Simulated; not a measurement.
Molecular dynamics of Ba6Ti6PH3O18

The input (input.yaml):

```yaml
crystal:
  lattice:
    - [8.962686, 0.0, 0.0]
    - [3.610026, 8.203502, 0.0]
    - [0.0, 0.0, 17.859425]
  atoms:
    - { symbol: Ba, position: [0.0, 0.0, 0.0559928] }
    - { symbol: Ti, position: [0.2678326, 0.601166, 0.0783837] }
    - { symbol: O, position: [0.2813963, 0.7780296, 0.1295698] }
    - { symbol: O, position: [0.7828296, 0.2794629, 0.1325325] }
    - { symbol: O, position: [0.4915849, 0.4983182, 0.0577186] }
    - { symbol: Ba, position: [0.523652, 0.1903187, 0.1048812] }
    - { symbol: Ti, position: [0.7914846, 0.7914846, 0.1272721] }
    - { symbol: O, position: [0.8050483, 0.9683483, 0.1784582] }
    - { symbol: O, position: [0.3064816, 0.4697816, 0.1814208] }
    - { symbol: O, position: [0.0152369, 0.6886369, 0.106607] }
    - { symbol: Ba, position: [0.047304, 0.3806374, 0.1537696] }
    - { symbol: Ti, position: [0.3151367, 0.9818033, 0.1761604] }
    - { symbol: O, position: [0.7577443, 0.5877109, 0.0806815] }
    - { symbol: O, position: [0.2591776, 0.0891442, 0.0836441] }
    - { symbol: O, position: [0.5388889, 0.8789556, 0.1554953] }
    - { symbol: Ba, position: [0.570956, 0.570956, 0.2026579] }
    - { symbol: Ti, position: [0.8387887, 0.172122, 0.2250488] }
    - { symbol: O, position: [0.8523523, 0.3489857, 0.2762349] }
    - { symbol: O, position: [0.3537856, 0.850419, 0.2791975] }
    - { symbol: O, position: [0.062541, 0.0692743, 0.2043837] }
    - { symbol: Ba, position: [0.0946081, 0.7612747, 0.2515463] }
    - { symbol: Ti, position: [0.3624407, 0.3624407, 0.2739371] }
    - { symbol: O, position: [0.3760043, 0.5393043, 0.3251232] }
    - { symbol: O, position: [0.8774377, 0.0407377, 0.3280859] }
    - { symbol: O, position: [0.586193, 0.259593, 0.253272] }
    - { symbol: Ba, position: [0.6182601, 0.9515934, 0.3004346] }
    - { symbol: Ti, position: [0.8860927, 0.5527594, 0.3228255] }
    - { symbol: O, position: [0.3287003, 0.158667, 0.2273465] }
    - { symbol: O, position: [0.8301336, 0.6601003, 0.2303092] }
    - { symbol: O, position: [0.109845, 0.4499117, 0.3021604] }
    - { symbol: P, position: [0.6841773, 0.2570411, 0.4966662] }
    - { symbol: H, position: [0.5364448, 0.2339778, 0.5085927] }
    - { symbol: H, position: [0.8361643, 0.1200075, 0.5085927] }
    - { symbol: H, position: [0.6799228, 0.4171381, 0.5085927] }
basis:
  ecutwfc: 420.0
kpoints:
  mp_grid: { grid: [2, 2, 1] }
hamiltonian:
  xc: lda
  pseudopotentials: { kind: paw, paw: { folder: soft_1 } }
scf:
  occupations: { method: fermi_dirac, width: 0.02 }
  lower_state_search: "off"
md:
  timestep: 0.5
  n_steps: 220
  ensemble: nve
  initial_velocities: zero
  seed: 105743
  initial_site_velocities:
    - { site: 30, velocity: [0.0, 0.0, -0.053273] }
    - { site: 31, velocity: [0.0, 0.0, -0.053273] }
    - { site: 32, velocity: [0.0, 0.0, -0.053273] }
    - { site: 33, velocity: [0.0, 0.0, -0.053273] }
  constraints: [{ sites: [0, 1, 4, 12, 13] }]
```

Command:

```bash
$ dft run input.yaml --threads 4 --pin off --max-ram 10240MiB --backend cpu --events-out ev --progress --plain --runs-dir out
```

It starts from an unrelaxed structure (largest force component 5.81 eV/Å).

Output, in part (step lines):

```
md step     0: t =     0.00 fs  T =  1333.9 K  F+E_penalty+E_count = -60172.07578523 eV  E_kin = 5.000038 eV  conserved = -60167.07574676 eV  (25 SCF iters)
md step     1: t =     0.50 fs  T =  1338.6 K  F+E_penalty+E_count = -60172.09370168 eV  E_kin = 5.017926 eV  conserved = -60167.07577541 eV  (11 SCF iters)
md step     2: t =     1.00 fs  T =  1351.0 K  F+E_penalty+E_count = -60172.14001026 eV  E_kin = 5.064160 eV  conserved = -60167.07585000 eV  (12 SCF iters)
md step     3: t =     1.50 fs  T =  1370.6 K  F+E_penalty+E_count = -60172.21353395 eV  E_kin = 5.137574 eV  conserved = -60167.07596030 eV  (12 SCF iters)
md step     4: t =     2.00 fs  T =  1396.9 K  F+E_penalty+E_count = -60172.31253741 eV  E_kin = 5.236447 eV  conserved = -60167.07609010 eV  (12 SCF iters)
md step     5: t =     2.50 fs  T =  1429.6 K  F+E_penalty+E_count = -60172.43499042 eV  E_kin = 5.358773 eV  conserved = -60167.07621737 eV  (5 SCF iters)
md step     6: t =     3.00 fs  T =  1467.9 K  F+E_penalty+E_count = -60172.57891318 eV  E_kin = 5.502596 eV  conserved = -60167.07631734 eV  (4 SCF iters)
md step     7: t =     3.50 fs  T =  1511.6 K  F+E_penalty+E_count = -60172.74275811 eV  E_kin = 5.666390 eV  conserved = -60167.07636835 eV  (4 SCF iters)
[... lines left out ...]
```

The steps, from the saved trajectory:

```
time (fs)  T (K)  potential energy less start (eV)  conserved less start (meV/atom)
        0   1334                             0.000                             0.00
      3.5   1512                            -0.667                            -0.02
        7   1974                            -2.401                            -0.01
     10.5   2647                            -4.928                            -0.10
       14   3105                            -6.642                            -0.14
     17.5   3157                            -6.839                            -0.14
       21   2909                            -5.908                            -0.05
     24.5   2958                            -6.089                            -0.05
       28   3282                            -7.309                            -0.15
     31.5   3284                            -7.314                            -0.11
       35   3039                            -6.395                            -0.10
     38.5   2643                            -4.909                            -0.05
       42   2339                            -3.768                            -0.04
     45.5   2217                            -3.312                            -0.03
       49   2310                            -3.660                            -0.04
     52.5   2550                            -4.560                            -0.08
       56   2696                            -5.109                            -0.10
     59.5   2685                            -5.068                            -0.08
       63   2676                            -5.033                            -0.08
     66.5   2674                            -5.025                            -0.09
       70   2588                            -4.706                            -0.09
     73.5   2423                            -4.087                            -0.08
       77   2309                            -3.657                            -0.06
     80.5   2286                            -3.574                            -0.09
       84   2440                            -4.151                            -0.14
     87.5   2559                            -4.595                            -0.11
       91   2457                            -4.211                            -0.06
     94.5   2417                            -4.064                            -0.07
       98   2437                            -4.139                            -0.07
    101.5   2473                            -4.273                            -0.09
      105   2433                            -4.121                            -0.01
    108.5   2459                            -4.221                            -0.13
```

All steps were run. The conserved energy stayed within 0.19 meV per atom of its start (net change -0.082 meV per atom), so the integration is sound. A run of 0.11 ps of so small a system gives no equilibrium averages. Limits of this set-up: coarse k mesh, thin slab, slab without dipole correction, no dispersion correction for a molecule that may bind weakly, PAW files made for another functional, a typed lattice constant that wasn't relaxed here.

Mean squared displacements from the first frame to the last: Ba 0.20 Å², Ti 0.30 Å², O 0.50 Å², P 13.73 Å², H 15.00 Å².

Last frame:

```xyz
34
Lattice="8.9627 0.0000 0.0000 3.6100 8.2035 0.0000 0.0000 0.0000 17.8594" Properties=species:S:1:pos:R:3
Ba 0.000 0.000 1.000
Ti 4.571 4.932 1.400
O 4.966 6.586 2.360
O 8.167 1.758 2.043
O 6.205 4.088 1.031
Ba 5.481 1.507 1.670
Ti 9.459 6.057 2.292
O 10.869 7.356 2.513
O 4.149 3.920 2.797
O 3.353 4.593 0.322
Ba 1.576 2.869 2.290
Ti 6.292 7.929 3.002
O 8.913 4.821 1.441
O 2.645 0.731 1.494
O 8.214 7.426 2.647
Ba 7.027 4.654 3.085
Ti 8.102 0.697 3.661
O 9.475 2.784 4.239
O 6.408 6.989 4.984
O 0.946 0.323 3.558
Ba 4.133 6.287 4.558
Ti 4.168 2.983 4.473
O 5.136 4.193 5.171
O 7.283 -0.020 5.085
O 5.981 2.188 4.230
Ba 8.612 7.915 5.140
Ti 9.837 3.991 5.493
O 3.836 1.381 3.801
O 9.629 5.442 4.023
O 2.583 3.514 5.209
P 7.229 2.513 5.191
H 6.548 1.677 6.048
H 10.454 4.221 7.337
H 6.293 3.946 5.471
```

The run took 45 min on 4 threads of Arm Neoverse V1, on a shared host, peak memory 4 GiB.
